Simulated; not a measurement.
# TiAl3: which structure is lowest, part 2 of 3

Which of 3 starting structures gives the lowest energy for TiAl3? Each is relaxed alike.

DFT PBE, scalar-relativistic, plane waves, PAW.

## 4. Changed: scf.algorithm direct_min

The input, input.yaml:

```yaml
crystal:
  lattice:
    - [-1.9227338899, 1.9227338899, 4.3111772147]
    - [1.9227338899, -1.9227338899, 4.3111772147]
    - [1.9227338899, 1.9227338899, -4.3111772147]
  atoms:
    - { symbol: Ti, position: [0.0, 0.0, 0.0] }
    - { symbol: Al, position: [0.5, 0.5, 0.0] }
    - { symbol: Al, position: [0.75, 0.25, 0.5] }
    - { symbol: Al, position: [0.25, 0.75, 0.5] }
basis:
  ecutwfc: 420
kpoints:
  mp_grid: { grid: [18, 18, 18] }
hamiltonian:
  xc: pbe
scf:
  occupations: { method: gaussian, width: 0.1 }
  algorithm: direct_min
output:
  forces: true
  eigenvalues: true
  stress: true
```

Started as:

```bash
$ dft run input.yaml --threads 1 --pin off --max-ram 2560MiB --backend cpu --events-out ev --progress --plain --runs-dir out
```

Output (excerpt; [...] marks lines left out):

```text
Warning: RAYON_NUM_THREADS=1 ignored (pool sized by the plan → 1); use --threads N
[...]
Pseudopotentials: kind: paw
Pseudopotential: Ti, paw, valence charge 12, recommended cutoff 420 eV (normal), Ti.paw
Pseudopotential: Al, paw, valence charge 3, recommended cutoff 420 eV (normal), Al.paw
Functional definition: PBE
[...]
Crystal: 4 atoms, lattice volume = 63.752 Å³
[...]
  atom   4  Al    -0.00000000     0.00000000    -0.00000000
[...]
--- Stress (GPa, compression-positive) ---
       -0.007881      -0.000000       0.000000
       -0.000000      -0.007881       0.000000
        0.000000      -0.000000      -0.022459
  P = ⅓ Tr σ = -0.0127 GPa (-0.127 kbar)
--- Band table (eV; the first three rows and the last of 480) ---
  k-point 0: bands = ["-46.9904", "-23.3065", "-23.3065", "-23.2316", "-0.5365", "6.6292", "6.8767", "8.1157", "8.2784", "8.2784", "10.3085", "11.1991", "11.1991", "11.7142", "11.8388"]
[...]
```

It took 2.3 min on 1 thread of Intel Xeon Platinum 8259CL at 2.50GHz (Skylake/Cascade Lake), shared host; peak memory 1.1 GiB.

```csv
run,ending,energy change,pressure (GPa),gap (eV),force (eV/Å),cycles,time
step 3,converged,0,0.0,0.00,0.00,-,2.4 min
variant,converged,0.0 meV/atom,0.0,0.00,0.00,7,2.3 min
```

The changed solver doesn't alter the result here (within 0.5 meV/atom).

## 5. Candidate B: structure listed in a database for this formula (Pm-3m, No. 221)

It takes space group Pm-3m (No. 221, cubic). Conventional cell: a = 3.956 Å, b = 3.956 Å, c = 3.956 Å, α = 90.00°, β = 90.00°, γ = 90.00°. Ti (site symmetry m-3m) has 12 Al at 2.80 Å as nearest neighbours. Al (site symmetry 4/mmm) has 4 Ti at 2.80 Å and 8 Al at 2.80 Å as nearest neighbours.

```xyz
4
Lattice="3.9557 0.0000 0.0000 0.0000 3.9557 0.0000 0.0000 0.0000 3.9557" Properties=species:S:1:pos:R:3 pbc="T T T"
Ti    0.0000    0.0000    0.0000
Al    1.9778    1.9778    0.0000
Al    1.9778    0.0000    1.9778
Al    0.0000    1.9778    1.9778
```

## 6. Probe: one point at the start (candidate B)

The input, input.yaml:

```yaml
crystal:
  lattice:
    - [3.95567125, 0.0, 0.0]
    - [0.0, 3.95567125, 0.0]
    - [0.0, 0.0, 3.95567125]
  atoms:
    - { symbol: Ti, position: [0.0, 0.0, 0.0] }
    - { symbol: Al, position: [0.5, 0.5, 0.0] }
    - { symbol: Al, position: [0.5, 0.0, 0.5] }
    - { symbol: Al, position: [0.0, 0.5, 0.5] }
basis:
  ecutwfc: 420
kpoints:
  mp_grid: { grid: [4, 4, 4] }
hamiltonian:
  xc: pbe
scf:
  occupations: { method: gaussian, width: 0.1 }
  lower_state_search: "off"
output:
  forces: true
  stress: true
  eigenvalues: true
```

Started as:

```bash
$ dft run input.yaml --threads 1 --pin off --max-ram 2560MiB --backend cpu --events-out ev --progress --plain --runs-dir out
```

Output (excerpt; [...] marks lines left out):

```text
[...]
SCF converged after 6 iterations
Free energy (F): -4113.680811 eV
[...]
E sigma→0 (E₀):  -4113.675340 eV
Entropy (-TS):   -0.010942 eV (-2.736 meV/atom)
Fermi energy:    10.657902 eV
[...]
--- Forces (eV/Å), atoms counted from 1 ---
  atom   1  Ti    -0.00000000    -0.00000000     0.00000000
  atom   2  Al    -0.00000000    -0.00000000     0.00000000
  atom   3  Al    -0.00000000    -0.00000000    -0.00000000
  atom   4  Al     0.00000000     0.00000000     0.00000000
[...]
--- Stress (GPa, compression-positive) ---
        2.102557       0.000000       0.000000
        0.000000       2.102557       0.000000
        0.000000      -0.000000       2.102557
  P = ⅓ Tr σ = 2.1026 GPa (21.026 kbar)
--- Band table (eV; the first three rows and the last of 10) ---
  k-point 0: bands = ["-46.4491", "-22.7582", "-22.7582", "-22.7582", "-0.3503", "7.3814", "7.3814", "8.3046", "8.3046", "8.3046", "10.6322", "10.6322", "10.6322", "11.1951", "14.5800"]
[...]
```

Wall time 1.3 s (1 thread of Intel Xeon Platinum 8259CL at 2.50GHz (Skylake/Cascade Lake), shared host); peak memory 0.35 GiB.

The probe gives pressure 2.1 GPa, largest force 0.00 eV/Å, gap on this mesh none (metal). The gap decides the next run's mesh: 12×12×12 points.

## 7. The relaxation (candidate B)

input.yaml, as its differences from that of step 6:

```diff
@@ -13,3 +13,3 @@
 kpoints:
-  mp_grid: { grid: [4, 4, 4] }
+  mp_grid: { grid: [12, 12, 12] }
 hamiltonian:
@@ -18,3 +18,2 @@
   occupations: { method: gaussian, width: 0.1 }
-  lower_state_search: "off"
 output:
@@ -23 +22,6 @@
   eigenvalues: true
+relax:
+  adjacent_minimum: "off"
+  f_tol: 0.01
+  max_steps: 80
+  cell: { stress_tol: 0.05 }
```

Started as:

```bash
$ dft run input.yaml --threads 1 --pin off --max-ram 2560MiB --backend cpu --events-out ev --progress --plain --runs-dir out
```

Output:

```text
Warning: RAYON_NUM_THREADS=1 ignored (pool sized by the plan → 1); use --threads N
Engine: dft, x86_64-unknown-linux-gnu
Pseudopotentials: kind: paw
Pseudopotential: Ti, paw, valence charge 12, recommended cutoff 420 eV (normal), Ti.paw
Pseudopotential: Al, paw, valence charge 3, recommended cutoff 420 eV (normal), Al.paw
Functional definition: PBE
  parameter kappa = 0.804
  parameter beta = 0.06672455060314922
  exchange = pbe_x(kappa = kappa, mu = beta*pi^2/3)
  correlation = pbe_c(beta = beta)
Crystal: 4 atoms, lattice volume = 61.896 Å³
Basis set: ecut = 420 eV, 1213 PW (Γ), exchange–correlation on 54×54×54 points (8 copies of the dense FFT grid, shifted against one another)
Bands: 15, of which v1, the nominal top of the filled ones, is band 11 counted from 1 (10 counted from 0)
Symmetry: 48 space group operations
Space group: Pm-3m (ITA 221), of the structure as read, at distance tolerance 4.0e-5 Å
k-points: 84 of 1728
Non-local potential: Ti, projectors of the file, l = 0: 3, l = 1: 2, l = 2: 3, l = 3: 1
Non-local potential: Al, projectors of the file, l = 0: 2, l = 1: 2, l = 2: 1
PAW form: soft (Blöchl's): semilocal exchange-correlation on the pseudo side does not see the compensation charge
PAW one-centre angular grid: Ti, 590 points (default); XC on 64 Gauss nodes
PAW one-centre angular grid: Al, 110 points (default); XC on 64 Gauss nodes
Initial density: superposition of atomic densities (neutral atoms: chi_scale 0, normalization atom), corrected by the library's trained network
Initial wavefunctions: pseudopotential atomic-orbital guess
Functional: x = pbe(κ = 0.804, μ = 0.2195149727645171), c = pbe(β = 0.06672455060314922)
SCF iter   1: F=—  HF=-4113.646365 eV  |F-HF|=—  |Δ(HF+E_count)|=         —  Δρ=2.40e-3  dr2=7.64e-3  ethr=1.77e-3  ⟨swp⟩=5.5  Hψ=7201  notcnv=0
preconditioner: auto → Kerker (q_TF=auto, 2.279 Å⁻¹)  [metal: Δε(μ)=0.005 eV  Ē_g=5.527 eV  σ=0.100 eV  W_gap=0.03  n_scr=18 (ndim 8)  ℏωp=17.0 eV  f_vac=0.000  D(μ)=2.68/eV (n_scr^D=26)]
SCF iter   2: F=—  HF=-4113.645481 eV  |F-HF|=—  |Δ(HF+E_count)|=   8.85e-4  Δρ=1.21e-3  dr2=1.82e-3  ethr=3.64e-5  ⟨swp⟩=1.0  Hψ=1932  notcnv=0
SCF iter   3: F=—  HF=-4113.645250 eV  |F-HF|=—  |Δ(HF+E_count)|=   2.30e-4  Δρ=2.21e-4  dr2=5.47e-5  ethr=8.68e-6  ⟨swp⟩=2.4  Hψ=1699  notcnv=0
SCF iter   4: F=—  HF=-4113.645325 eV  |F-HF|=—  |Δ(HF+E_count)|=   7.53e-5  Δρ=5.11e-5  dr2=1.93e-6  ethr=2.60e-7  ⟨swp⟩=2.3  Hψ=1712  notcnv=0
iter 5 did not close the SCF: its close was put off for the readings that it lacked (scf_convergence_deferred on its scf_iter line)
SCF iter   5: F=-4113.645325 eV  HF=-4113.645325 eV  |F-HF|=2.23e-8  |Δ(HF+E_count)|=   2.56e-7  Δρ=8.56e-6  dr2=5.20e-8  ethr=9.18e-9  ⟨swp⟩=2.2  Hψ=1635  notcnv=0
SCF iter   6: F=-4113.645325 eV  HF=-4113.645325 eV  |F-HF|=6.78e-10  |Δ(HF+E_count)|=   3.56e-9  Δρ=1.40e-6  dr2=1.28e-9  ethr=2.48e-10  ⟨swp⟩=2.3  Hψ=3922  notcnv=0
SCF 1 converged in 6 iterations: F = -4113.645325 eV  dr2 = 1.28e-9
relax step   1: F+E_penalty+E_count = -4113.64532523 eV  Δ(F+E_penalty+E_count) = +0.000e0 eV  max|allowed force component| = 5.958e-31 eV/Å  Δτ_max = 0.0000 Å  P = +2.018 GPa  Ω = 61.896 Å³  (6 SCF iters, dr2 threshold 1.00e-7 eV, accepted)
Crystal: 4 atoms, lattice volume = 63.411 Å³
Basis set: ecut = 420 eV, 1237 PW (Γ), exchange–correlation on 54×54×54 points (8 copies of the dense FFT grid, shifted against one another)
Initial density: handed on by an earlier stage of this run
Initial wavefunctions: those handed on with the density
iter 1 solved again at ethr=5.42e-6 eV; its pass at ethr=3.10e-3 eV (dr2=1.14e-3 eV) is discarded
SCF iter   1: F=—  HF=-4113.651329 eV  |F-HF|=—  |Δ(HF+E_count)|=         —  Δρ=8.67e-4  dr2=9.93e-4  ethr=5.42e-6  ⟨swp⟩=1.7  Hψ=8158  notcnv=0
preconditioner: auto → Kerker (q_TF=auto, 2.269 Å⁻¹)  [metal: Δε(μ)=0.011 eV  Ē_g=5.444 eV  σ=0.100 eV  W_gap=0.06  n_scr=18 (ndim 8)  ℏωp=16.8 eV  f_vac=0.000  D(μ)=2.82/eV (n_scr^D=26)]
SCF iter   2: F=—  HF=-4113.651066 eV  |F-HF|=—  |Δ(HF+E_count)|=   2.63e-4  Δρ=5.41e-4  dr2=3.88e-4  ethr=4.73e-6  ⟨swp⟩=1.0  Hψ=1260  notcnv=0
SCF iter   3: F=—  HF=-4113.651070 eV  |F-HF|=—  |Δ(HF+E_count)|=   3.59e-6  Δρ=8.66e-5  dr2=5.61e-6  ethr=1.85e-6  ⟨swp⟩=2.3  Hψ=1758  notcnv=0
iter 4 did not close the SCF: its close was put off for the readings that it lacked (scf_convergence_deferred on its scf_iter line)
SCF iter   4: F=-4113.651067 eV  HF=-4113.651067 eV  |F-HF|=3.22e-7  |Δ(HF+E_count)|=   2.31e-6  Δρ=2.08e-5  dr2=3.87e-7  ethr=2.67e-8  ⟨swp⟩=2.5  Hψ=1795  notcnv=0
iter 5 did not close the SCF: its close was put off for the readings that it lacked (scf_convergence_deferred on its scf_iter line)
SCF iter   5: F=-4113.651067 eV  HF=-4113.651067 eV  |F-HF|=2.65e-8  |Δ(HF+E_count)|=   5.86e-8  Δρ=6.55e-6  dr2=3.06e-8  ethr=1.84e-9  ⟨swp⟩=2.2  Hψ=1607  notcnv=0
SCF iter   6: F=-4113.651067 eV  HF=-4113.651067 eV  |F-HF|=3.06e-10  |Δ(HF+E_count)|=   4.13e-9  Δρ=1.03e-6  dr2=5.29e-10  ethr=1.46e-10  ⟨swp⟩=2.0  Hψ=3673  notcnv=0
SCF 2 converged in 6 iterations: F = -4113.651067 eV  dr2 = 5.29e-10
relax step   2: F+E_penalty+E_count = -4113.65106731 eV  Δ(F+E_penalty+E_count) = -5.742e-3 eV  max|allowed force component| = 3.002e-31 eV/Å  Δτ_max = 0.0000 Å  P = -0.629 GPa  Ω = 63.411 Å³  energy of the carried Pulay correction = -5.758e-4 eV  (6 SCF iters, dr2 threshold 4.00e-7 eV, accepted)
Crystal: 4 atoms, lattice volume = 63.044 Å³
iter 1 solved again at ethr=2.91e-7 eV; its pass at ethr=3.10e-3 eV (dr2=6.10e-5 eV) is discarded
SCF iter   1: F=—  HF=-4113.651833 eV  |F-HF|=—  |Δ(HF+E_count)|=         —  Δρ=2.04e-4  dr2=5.47e-5  ethr=2.91e-7  ⟨swp⟩=2.0  Hψ=7877  notcnv=0
preconditioner: auto → Kerker (q_TF=auto, 2.272 Å⁻¹)  [metal: Δε(μ)=0.012 eV  Ē_g=5.460 eV  σ=0.100 eV  W_gap=0.07  n_scr=18 (ndim 8)  ℏωp=16.9 eV  f_vac=0.000  D(μ)=2.79/eV (n_scr^D=26)]
SCF iter   2: F=—  HF=-4113.651957 eV  |F-HF|=—  |Δ(HF+E_count)|=   1.24e-4  Δρ=1.26e-4  dr2=2.07e-5  ethr=2.60e-7  ⟨swp⟩=1.0  Hψ=1260  notcnv=0
iter 3 did not close the SCF: its close was put off for the readings that it lacked (scf_convergence_deferred on its scf_iter line)
SCF iter   3: F=-4113.651949 eV  HF=-4113.651949 eV  |F-HF|=2.66e-7  |Δ(HF+E_count)|=   8.31e-6  Δρ=2.09e-5  dr2=4.00e-7  ethr=9.84e-8  ⟨swp⟩=2.3  Hψ=1763  notcnv=0
iter 4 did not close the SCF: its close was put off for the readings that it lacked (scf_convergence_deferred on its scf_iter line)
SCF iter   4: F=-4113.651949 eV  HF=-4113.651949 eV  |F-HF|=5.17e-8  |Δ(HF+E_count)|=   1.49e-7  Δρ=7.71e-6  dr2=5.83e-8  ethr=1.90e-9  ⟨swp⟩=2.0  Hψ=1742  notcnv=0
iter 5 did not close the SCF: its close was put off for the readings that it lacked (scf_convergence_deferred on its scf_iter line)
SCF iter   5: F=-4113.651949 eV  HF=-4113.651949 eV  |F-HF|=1.31e-9  |Δ(HF+E_count)|=   7.83e-9  Δρ=1.40e-6  dr2=1.86e-9  ethr=2.78e-10  ⟨swp⟩=2.0  Hψ=1422  notcnv=0
SCF iter   6: F=-4113.651949 eV  HF=-4113.651949 eV  |F-HF|=3.64e-12  |Δ(HF+E_count)|=  2.13e-10  Δρ=1.64e-7  dr2=1.12e-11  ethr=8.85e-12  ⟨swp⟩=1.1  Hψ=3093  notcnv=0
SCF 3 converged in 6 iterations: F = -4113.651949 eV  dr2 = 1.12e-11
relax step   3: F+E_penalty+E_count = -4113.65194871 eV  Δ(F+E_penalty+E_count) = -8.814e-4 eV  max|allowed force component| = 1.932e-31 eV/Å  Δτ_max = 0.0000 Å  P = -0.017 GPa  Ω = 63.044 Å³  energy of the carried Pulay correction = -4.377e-4 eV  (6 SCF iters, dr2 threshold 4.00e-7 eV, accepted)
Initial wavefunctions: pseudopotential atomic-orbital guess (no wavefunctions were taken with the density)
iter 1 solved again at ethr=5.50e-8 eV; its pass at ethr=3.10e-3 eV (dr2=1.16e-5 eV) is discarded
SCF iter   1: F=—  HF=-4113.652300 eV  |F-HF|=—  |Δ(HF+E_count)|=         —  Δρ=3.59e-5  dr2=3.98e-8  ethr=5.50e-8  ⟨swp⟩=2.8  Hψ=10330  notcnv=0
preconditioner: auto → Kerker (q_TF=auto, 2.272 Å⁻¹)  [metal: Δε(μ)=0.011 eV  Ē_g=5.461 eV  σ=0.100 eV  W_gap=0.06  n_scr=18 (ndim 8)  ℏωp=16.9 eV  f_vac=0.000  D(μ)=2.79/eV (n_scr^D=26)]
SCF iter   2: F=—  HF=-4113.652439 eV  |F-HF|=—  |Δ(HF+E_count)|=   1.39e-4  Δρ=1.83e-5  dr2=1.57e-8  ethr=1.89e-10  ⟨swp⟩=2.0  Hψ=2168  notcnv=0
SCF iter   3: F=—  HF=-4113.652439 eV  |F-HF|=—  |Δ(HF+E_count)|=   3.29e-7  Δρ=6.00e-6  dr2=1.31e-9  ethr=7.47e-11  ⟨swp⟩=2.8  Hψ=1796  notcnv=0
SCF iter   4: F=—  HF=-4113.652439 eV  |F-HF|=—  |Δ(HF+E_count)|=   3.91e-8  Δρ=4.52e-7  dr2=5.51e-11  ethr=6.25e-12  ⟨swp⟩=2.0  Hψ=1775  notcnv=0
iter 5 did not close the SCF: its close was put off for the readings that it lacked (scf_convergence_deferred on its scf_iter line)
SCF iter   5: F=-4113.652439 eV  HF=-4113.652439 eV  |F-HF|=3.64e-12  |Δ(HF+E_count)|=  1.34e-10  Δρ=6.42e-8  dr2=4.37e-12  ethr=1.00e-12  ⟨swp⟩=1.0  Hψ=1260  notcnv=0
SCF iter   6: F=-4113.652439 eV  HF=-4113.652439 eV  |F-HF|=9.09e-13  |Δ(HF+E_count)|=  9.09e-13  Δρ=1.60e-8  dr2=2.06e-13  ethr=1.00e-12  ⟨swp⟩=2.0  Hψ=3736  notcnv=0
SCF 4 converged in 6 iterations: F = -4113.652439 eV  dr2 = 2.06e-13
relax step   4: F+E_penalty+E_count = -4113.65243949 eV  Δ(F+E_penalty+E_count) = -4.908e-4 eV  max|allowed force component| = 5.131e-31 eV/Å  Δτ_max = 0.0000 Å  P = -0.004 GPa  Ω = 63.044 Å³  stress off target by 3.59e-3 GPa  SCF on the basis re-selected at this cell (its energy is not comparable with the rows above)  (6 SCF iters)
basis re-selected at this cell: Δ(F+E_penalty+E_count) = -4.908e-4 eV, ΔP = +0.014 GPa vs the last step (what re-selecting the basis moved, of the pressure what is left beyond the Pulay correction that the steps carried, after the strain that the cell walked since its last selection, with what the two solves' SCF thresholds leave and, on support functions, any second-order correction that the steps lacked; it is no measure of the basis error at this ecutwfc). This SCF's stress stands 3.59e-3 GPa from its target on what of the cell is left free (relax.cell.stress_tol is 5.00e-2 GPa) and its largest allowed force component is 5.13e-31 eV/Å (relax.f_tol is 1.00e-2 eV/Å): within both
SCF converged after 6 iterations
Free energy (F): -4113.652439 eV
Harris-Foulkes:  -4113.652439 eV  (|F-HF|=9.09e-13)
Internal energy: -4113.638502 eV  (E = F + TS)
E sigma→0 (E₀):  -4113.645471 eV
Entropy (-TS):   -0.013938 eV (-3.484 meV/atom)
Fermi energy:    10.270702 eV
--- Per-component energies (eV) ---
  E_band       = -150.642157
  E_kinetic    = 344.515735
  E_local      = -1193.276533  (includes V_loc(G=0)·N_el)
  E_nonlocal   = 40.429134
  E_hartree    = 526.001724
  E_xc         = -218.131042
  E_vxc        = -210.775568  (∫ρ·V_xc dr)
  E_paw        = -2450.966279  (= ΣΔE_a)
  E_vpaw       = -183.538506  (= ΣTr[D̂ρ^β])
  E_aug_tail   = 0.000120  (compensation charges beyond the density's cutoff)
  E_ewald      = -1162.211360
  E_smearing   = -0.013938  (= −TS)
  E_closure    = 0.000000  (closes the sum)
  Σ components = -4113.652439   (vs F -4113.652439, Δ=0.00e0)
--- Forces (eV/Å), atoms counted from 1 ---
  atom   1  Ti     0.00000000     0.00000000     0.00000000
  atom   2  Al     0.00000000     0.00000000    -0.00000000
  atom   3  Al     0.00000000    -0.00000000    -0.00000000
  atom   4  Al     0.00000000     0.00000000    -0.00000000
  max |Σ_I F_I| component: 1.10e-30 eV/Å
--- Stress (GPa, compression-positive) ---
       -0.003594       0.000000      -0.000000
        0.000000      -0.003594      -0.000000
       -0.000000      -0.000000      -0.003594
  P = ⅓ Tr σ = -0.0036 GPa (-0.036 kbar)
--- Band table (eV; the first three rows and the last of 84) ---
  k-point 0: bands = ["-46.7170", "-23.0213", "-23.0213", "-23.0213", "-0.4651", "7.1953", "7.1953", "8.0977", "8.0977", "8.0977", "10.4087", "10.4087", "10.4087", "10.9844", "14.2176"]
  k-point 1: bands = ["-46.7169", "-23.0226", "-23.0213", "-23.0213", "-0.3984", "6.6291", "7.2410", "8.0952", "8.0952", "8.4279", "10.4235", "10.4235", "10.4237", "11.2835", "13.9888"]
  k-point 2: bands = ["-46.7168", "-23.0260", "-23.0210", "-23.0210", "-0.1996", "5.6625", "7.3737", "8.0863", "8.0863", "8.8731", "10.4655", "10.4757", "10.4757", "11.8957", "13.4331"]
  k-point 83: bands = ["-46.7149", "-23.0352", "-23.0352", "-23.0352", "5.1292", "5.1292", "5.1292", "5.3400", "6.7738", "6.7738", "6.7738", "10.4326", "11.4545", "11.4545", "12.9608"]
--- Relaxed structure (3 steps of the walk, 3 accepted, 1 SCFs on fresh bases) ---
  F+E_penalty+E_count = -4113.65243949 eV   max|allowed force component| = 5.131e-31 eV/Å   (the final SCF, on the basis selected at the relaxed cell)
  cell:  # Å, volume = 63.0443 Å³
    - [3.979989175360707, -4.81482486096809e-35, 2.246918268451775e-34]
    - [8.024708101613482e-35, 3.979989175360707, 6.419766481290786e-35]
    - [2.246918268451775e-34, 6.419766481290786e-35, 3.979989175360707]
  atoms:
    - { symbol: Ti, position: [2.1300919551123352e-35, -5.705603451192532e-37, -2.6943127408415e-36] }
    - { symbol: Al, position: [0.5, 0.5, 1.8701700201135153e-36] }
    - { symbol: Al, position: [0.5, 3.1697796951081347e-37, 0.5] }
    - { symbol: Al, position: [-3.042988507303592e-36, 0.5, 0.5] }
```

Wall time 26 s (1 thread of Intel Xeon Platinum 8259CL at 2.50GHz (Skylake/Cascade Lake), shared host); peak memory 0.45 GiB.

The steps of the relaxation:

| step | energy from step 1 (eV/cell) | largest force component (eV/Å) | pressure (GPa) | volume (Å³) |
| --- | --- | --- | --- | --- |
| 1 | 0.0000 | 0.0000 | 2.02 | 61.90 |
| 2 | -0.0057 | 0.0000 | -0.63 | 63.41 |
| 3 | -0.0066 | 0.0000 | -0.02 | 63.04 |
| 4 | -0.0071 | 0.0000 | 0.00 | 63.04 |

Step 1 is the start. Step 4 repeats the geometry before it on a plane-wave basis chosen anew for that cell, so its energy need not be comparable with the rows above.

|  | before | after | change |
| --- | --- | --- | --- |
| a (Å) | 3.956 | 3.980 | +0.6 % |
| b (Å) | 3.956 | 3.980 | +0.6 % |
| c (Å) | 3.956 | 3.980 | +0.6 % |
| volume (Å³/atom) | 15.47 | 15.76 | +1.9 % |
| shortest distance (Å) | 2.797 | 2.814 | +0.6 % |
| space group (0.01 Å) | Pm-3m | Pm-3m | same |

Forces and stress were held to the start's 48 operations: a distortion of lower symmetry was not tested.

(Continued in part 3 of 3.)
